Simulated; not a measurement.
# GaH4+ (singlet): correlated methods under varied settings at scale of all distances = 1.115

What do other methods and options give for GaH4+ (singlet) at this geometry, and how long do they take?

Program: an electronic-structure code, Gaussian basis. Level of theory: the settings change from run to run. These are calculated values, not measurements.

13 further runs of the same task are left out: 6 for a known fault of the program, 7 that didn't finish.

### Step 1. The system

The geometry derives from a PBE0/def2-TZVP stationary point (not a proven minimum). All distances are scaled together. No spin-orbit coupling is included. The filled d shell of Ga may be among the frozen orbitals whatever the setting's name suggests; the logs give the count.

5 atoms, charge 1, spin multiplicity 1.

Atoms are counted from 1 here; the program's logs count them from 0.

Bond lengths: Ga1–H2 1.703 Å, Ga1–H4 1.703 Å. Angles: H2–Ga1–H4 169.3°.

### Step 2. CCSDT(Q) on UHF/cc-pVDZ

in.yaml

```yaml
crystal:
  periodic: [false, false, false]
  atoms:
    - {symbol: Ga, position_ang: [0.000000, 0.000000, -0.061541]}
    - {symbol: H, position_ang: [0.000000, 1.695550, -0.220675]}
    - {symbol: H, position_ang: [0.000000, 0.426512, 2.349183]}
    - {symbol: H, position_ang: [0.000000, -1.695550, -0.220675]}
    - {symbol: H, position_ang: [0.000000, -0.426512, 2.349183]}
basis:
  gaussian: {orbitals: cc-pVDZ}
total_charge: 1
magnetization: {spin_polarized: true, initial_magnetization: 0}
correlation: {method: ccsdt_q, electrons: outside_noble_gas}
scf: {lower_state_search: off}
```

Started as:

```
> dft run in.yaml --threads 1 --pin off --events-out ev --progress --plain --max-ram 2393MiB
```

The program printed (excerpt; [...] marks lines left out):

```text
Functional definition: HF
  name "HF"
  cite "Fock, Z. Phys. 61, 126 (1930) doi:10.1007/BF01340294"
  parent pbe
[...]
907 factors; integrals over basis functions are off by at most 2.2e-7 eV
[...]
mean field -52387.33484550 eV, -1925.1990461610 hartree, gradient 9.5e-7 eV, S^2 0.000000; 0 other end points of the search recorded, 0 dependent functions left out
14 core orbitals not correlated: weight in the atoms' cores, before any rotation towards them, 0.999 or more for the frozen orbitals, at most 0.000 for the correlated occupied ones
reference -52387.33484550 eV, -1925.1990461610 hartree; 3, 3 occupied and 30, 30 virtual orbitals, 907 factors
second order -2.18704228 eV of doubles, -0.00000000 eV of singles
cycle   1  -2.69094591 eV  change   -5.0e-1 eV  update   6.1e-2
[...]
cycle  12  -2.98288179 eV  change   -1.2e-7 eV  update   4.0e-7
perturbative correction -0.00099888 eV, -0.0000367082 hartree
Total energy: -52390.31872617 eV, -1925.3087017532 hartree
Checks for a lower state left out: stability, starts, cluster_reference, orbital_swaps, neighbouring_geometries, increment
```

Run time: 3.5 s. Hardware: 1 thread of Arm Neoverse V2, shared host.

From the report: ⟨S²⟩ of the determinant 0.000 (pure singlet: 0.00); correlation -2.9839 eV; T1 0.013; largest double amplitude 0.11.

### Step 3. CCSDT(Q) on UHF/cc-pVDZ

Changes to in.yaml since step 2:

```diff
@@ -12,3 +12,3 @@
 magnetization: {spin_polarized: true, initial_magnetization: 0}
-correlation: {method: ccsdt_q, electrons: outside_noble_gas}
+correlation: {method: ccsdt_q, electrons: outside_noble_gas, diis_vectors: 1}
 scf: {lower_state_search: off}
```

The command is unchanged.

The program printed (excerpt; [...] marks lines left out):

```text
Functional definition: HF
  name "HF"
  cite "Fock, Z. Phys. 61, 126 (1930) doi:10.1007/BF01340294"
  parent pbe
[...]
907 factors; integrals over basis functions are off by at most 2.2e-7 eV
[...]
mean field -52387.33484550 eV, -1925.1990461610 hartree, gradient 9.5e-7 eV, S^2 0.000000; 0 other end points of the search recorded, 0 dependent functions left out
14 core orbitals not correlated: weight in the atoms' cores, before any rotation towards them, 0.999 or more for the frozen orbitals, at most 0.000 for the correlated occupied ones
reference -52387.33484550 eV, -1925.1990461610 hartree; 3, 3 occupied and 30, 30 virtual orbitals, 907 factors
second order -2.18704228 eV of doubles, -0.00000000 eV of singles
cycle   1  -2.69094591 eV  change   -5.0e-1 eV  update   6.1e-2
[...]
cycle  20  -2.98288140 eV  change   -2.5e-7 eV  update   2.2e-7
perturbative correction -0.00099888 eV, -0.0000367083 hartree
Total energy: -52390.31872578 eV, -1925.3087017388 hartree
Checks for a lower state left out: stability, starts, cluster_reference, orbital_swaps, neighbouring_geometries, increment
```

Run time: 4.2 s. Hardware: 1 thread of Arm Neoverse V2, shared host.

From the report: ⟨S²⟩ of the determinant 0.000 (pure singlet: 0.00); correlation -2.9839 eV; T1 0.013; largest double amplitude 0.11.

### Step 4. HF/cc-pVDZ

Changes to in.yaml since step 3:

```diff
@@ -11,4 +11,6 @@
 total_charge: 1
-magnetization: {spin_polarized: true, initial_magnetization: 0}
-correlation: {method: ccsdt_q, electrons: outside_noble_gas, diis_vectors: 1}
+magnetization: {spin_polarized: false}
+hamiltonian: {xc: hf}
+accuracy: high
 scf: {lower_state_search: off}
+output: {forces: true, orbitals: {seedname: orbitals}}
```

Launched as before.

The program printed (excerpt; [...] marks lines left out):

```text
Functional definition: HF
  name "HF"
  cite "Fock, Z. Phys. 61, 126 (1930) doi:10.1007/BF01340294"
  parent pbe
[...]
996 factors; integrals over basis functions are off by at most 4.7e-9 eV
[...]
mean field -52387.33484553 eV, -1925.1990461621 hartree, gradient 2.4e-8 eV, S^2 0.000000; 0 other end points of the search recorded, 0 dependent functions left out
[...]
reference -52387.33484553 eV, -1925.1990461621 hartree; 17, 17 occupied and 30, 30 virtual orbitals, 996 factors
Total energy: -52387.33484553 eV, -1925.1990461621 hartree
Atom 0 at     0.000000     0.000000    -0.061541 Å, force     0.000000    -0.000000    -0.355593 eV/Å
Atom 1 at     0.000000     1.695550    -0.220675 Å, force    -0.000000    -2.215501     0.233783 eV/Å
Atom 2 at     0.000000     0.426512     2.349183 Å, force    -0.000000    -2.690820    -0.055986 eV/Å
Atom 3 at     0.000000    -1.695550    -0.220675 Å, force    -0.000000     2.215501     0.233783 eV/Å
Atom 4 at     0.000000    -0.426512     2.349183 Å, force     0.000000     2.690820    -0.055986 eV/Å
Dipole moment:    -0.000000     0.000000     0.154655 e Å
Checks for a lower state left out: stability, starts, cluster_reference, orbital_swaps, neighbouring_geometries, increment
```

Wall time 1.2 s (1 thread of Arm Neoverse V2, shared host).

### Step 5. BCCD(T) on RHF/cc-pVDZ

Changes to in.yaml since step 4:

```diff
@@ -12,5 +12,4 @@
 magnetization: {spin_polarized: false}
-hamiltonian: {xc: hf}
-accuracy: high
-scf: {lower_state_search: off}
-output: {forces: true, orbitals: {seedname: orbitals}}
+correlation: {method: bccd_t, electrons: valence}
+scf: {lower_state_search: light}
+output: {forces: true}
```

Same command.

The program printed (excerpt; [...] marks lines left out):

```text
Functional definition: HF
  name "HF"
  cite "Fock, Z. Phys. 61, 126 (1930) doi:10.1007/BF01340294"
  parent pbe
[...]
494 factors; integrals over basis functions are off by at most 1.0e-3 eV
[...]
mean field -52387.33478802 eV, -1925.1990440489 hartree, gradient 6.4e-6 eV, S^2 0.000000; 0 other end points of the search recorded, 0 dependent functions left out
9 core orbitals not correlated: weight in the atoms' cores, before any rotation towards them, 1.000 or more for the frozen orbitals, at most 0.000 for the correlated occupied ones
reference -52387.33478802 eV, -1925.1990440489 hartree; 8, 8 occupied and 30, 30 virtual orbitals, 494 factors
second order -2.63842565 eV of doubles, -0.00000000 eV of singles
cycle   1  -3.14029309 eV  change   -5.0e-1 eV  update   6.3e-2
[...]
cycle   9  -3.40774206 eV  change    6.0e-6 eV  update   4.2e-6
perturbative correction -0.06944743 eV, -0.0025521460 hartree
[...]
Total energy: -52390.81197751 eV, -1925.3268284057 hartree
Atom 0 at     0.000000     0.000000    -0.061541 Å, force    -0.000000     0.000000    -0.214045 eV/Å
Atom 1 at     0.000000     1.695550    -0.220675 Å, force     0.000000    -1.853852     0.206874 eV/Å
Atom 2 at     0.000000     0.426512     2.349183 Å, force     0.000000    -2.159687    -0.099852 eV/Å
Atom 3 at     0.000000    -1.695550    -0.220675 Å, force    -0.000000     1.853852     0.206874 eV/Å
Atom 4 at     0.000000    -0.426512     2.349183 Å, force     0.000000     2.159687    -0.099852 eV/Å
Dipole moment:    -0.000000    -0.000000     0.146346 e Å
```

It took 1.5 s on 1 thread of Arm Neoverse V2, shared host.

From the report: correlation -3.4772 eV; largest double amplitude 0.10.

### Step 6. CCSD(T) on RHF/pcseg-2

Changes to in.yaml since step 5:

```diff
@@ -9,7 +9,6 @@
 basis:
-  gaussian: {orbitals: cc-pVDZ}
+  gaussian: {orbitals: pcseg-2}
 total_charge: 1
 magnetization: {spin_polarized: false}
-correlation: {method: bccd_t, electrons: valence}
-scf: {lower_state_search: light}
-output: {forces: true}
+correlation: {method: ccsd_t, electrons: outside_noble_gas}
+scf: {lower_state_search: off}
```

Same command.

The program printed (excerpt; [...] marks lines left out):

```text
Functional definition: HF
  name "HF"
  cite "Fock, Z. Phys. 61, 126 (1930) doi:10.1007/BF01340294"
  parent pbe
[...]
592 factors; integrals over basis functions are off by at most 1.2e-3 eV
[...]
mean field -52388.60880596 eV, -1925.2458633446 hartree, gradient 7.7e-6 eV, S^2 0.000000; 0 other end points of the search recorded, 0 dependent functions left out
14 core orbitals not correlated: weight in the atoms' cores, before any rotation towards them, 0.999 or more for the frozen orbitals, at most 0.000 for the correlated occupied ones
reference -52388.60880596 eV, -1925.2458633446 hartree; 3, 3 occupied and 82, 82 virtual orbitals, 592 factors
second order -2.56998112 eV of doubles, -0.00000000 eV of singles
cycle   1  -3.03278513 eV  change   -4.6e-1 eV  update   5.7e-2
[...]
cycle   9  -3.27797056 eV  change    4.2e-6 eV  update   4.1e-6
perturbative correction -0.03837900 eV, -0.0014104022 hartree
Total energy: -52391.92515553 eV, -1925.3677369432 hartree
Checks for a lower state left out: stability, starts, cluster_reference, orbital_swaps, neighbouring_geometries, increment
```

Run time: 0.99 s. Hardware: 1 thread of Arm Neoverse V2, shared host.

From the report: correlation -3.3163 eV; T1 0.011; largest double amplitude 0.09.

### Step 7. CCSDT(Q) on RHF/cc-pVDZ

Changes to in.yaml since step 6:

```diff
@@ -9,6 +9,7 @@
 basis:
-  gaussian: {orbitals: pcseg-2}
+  gaussian: {orbitals: cc-pVDZ}
 total_charge: 1
 magnetization: {spin_polarized: false}
-correlation: {method: ccsd_t, electrons: outside_noble_gas}
-scf: {lower_state_search: off}
+correlation: {method: ccsdt_q, electrons: outside_noble_gas, diis_vectors: 1}
+accuracy: high
+output: {forces: true}
```

Launched as before.

The program printed (excerpt; [...] marks lines left out):

```text
Functional definition: HF
  name "HF"
  cite "Fock, Z. Phys. 61, 126 (1930) doi:10.1007/BF01340294"
  parent pbe
[...]
996 factors; integrals over basis functions are off by at most 4.7e-9 eV
[...]
mean field -52387.33484553 eV, -1925.1990461621 hartree, gradient 2.4e-8 eV, S^2 0.000000; 0 other end points of the search recorded, 0 dependent functions left out
14 core orbitals not correlated: weight in the atoms' cores, before any rotation towards them, 0.999 or more for the frozen orbitals, at most 0.000 for the correlated occupied ones
reference -52387.33484553 eV, -1925.1990461621 hartree; 3, 3 occupied and 30, 30 virtual orbitals, 996 factors
second order -2.18704230 eV of doubles, -0.00000000 eV of singles
cycle   1  -2.69094593 eV  change   -5.0e-1 eV  update   6.1e-2
[...]
cycle  31  -2.98288182 eV  change  -1.4e-10 eV  update  2.9e-10
perturbative correction -0.00099888 eV, -0.0000367083 hartree
[...]
Total energy: -52390.31872623 eV, -1925.3087017554 hartree
Atom 0 at     0.000000     0.000000    -0.061541 Å, force     0.000000     0.000000    -0.223341 eV/Å
Atom 1 at     0.000000     1.695550    -0.220675 Å, force     0.000000    -1.758180     0.194254 eV/Å
Atom 2 at     0.000000     0.426512     2.349183 Å, force    -0.000000    -2.163357    -0.082584 eV/Å
Atom 3 at     0.000000    -1.695550    -0.220675 Å, force    -0.000000     1.758180     0.194254 eV/Å
Atom 4 at     0.000000    -0.426512     2.349183 Å, force     0.000000     2.163357    -0.082584 eV/Å
Dipole moment:    -0.000000    -0.000000     0.147841 e Å
```

Run time: 13 s. Hardware: 1 thread of Arm Neoverse V2, shared host; peak memory 0.38 GiB.

From the report: correlation -2.9839 eV; T1 0.013; largest double amplitude 0.11.

### Step 8. All runs side by side

Where basis and cores are those of an earlier FCI/cc-pVDZ run (-52390.3191 eV), and the state is the same kind, the miss against it is given.

```csv
level,correlated,functions,energy (eV),from FCI (meV),time
CCSDT(Q) on UHF/cc-pVDZ,outside noble gas,47,-52390.3187,0.4,3.5 s
CCSDT(Q) on UHF/cc-pVDZ,outside noble gas,47,-52390.3187,0.4,4.2 s
HF/cc-pVDZ,,47,-52387.3348,2984.3,1.2 s
BCCD(T) on RHF/cc-pVDZ,valence,47,-52390.8120,,1.5 s
CCSD(T) on RHF/pcseg-2,outside noble gas,99,-52391.9252,,0.99 s
CCSDT(Q) on RHF/cc-pVDZ,outside noble gas,47,-52390.3187,0.4,13 s
```

### Step 9. Summary of results

| quantity | value |
| --- | --- |
| runs | 6 |
| quickest | CCSD(T) on RHF/pcseg-2, 0.99 s |
| slowest | CCSDT(Q) on RHF/cc-pVDZ, 13 s |

Total energies in different bases, with other cores or another treatment of relativity can't be set against each other. CCSDT(Q) on RHF/cc-pVDZ took 13 times as long as CCSD(T) on RHF/pcseg-2; the jobs differ in more than the method. Hartree-Fock, CASSCF and CASCI lack dynamic correlation by design.
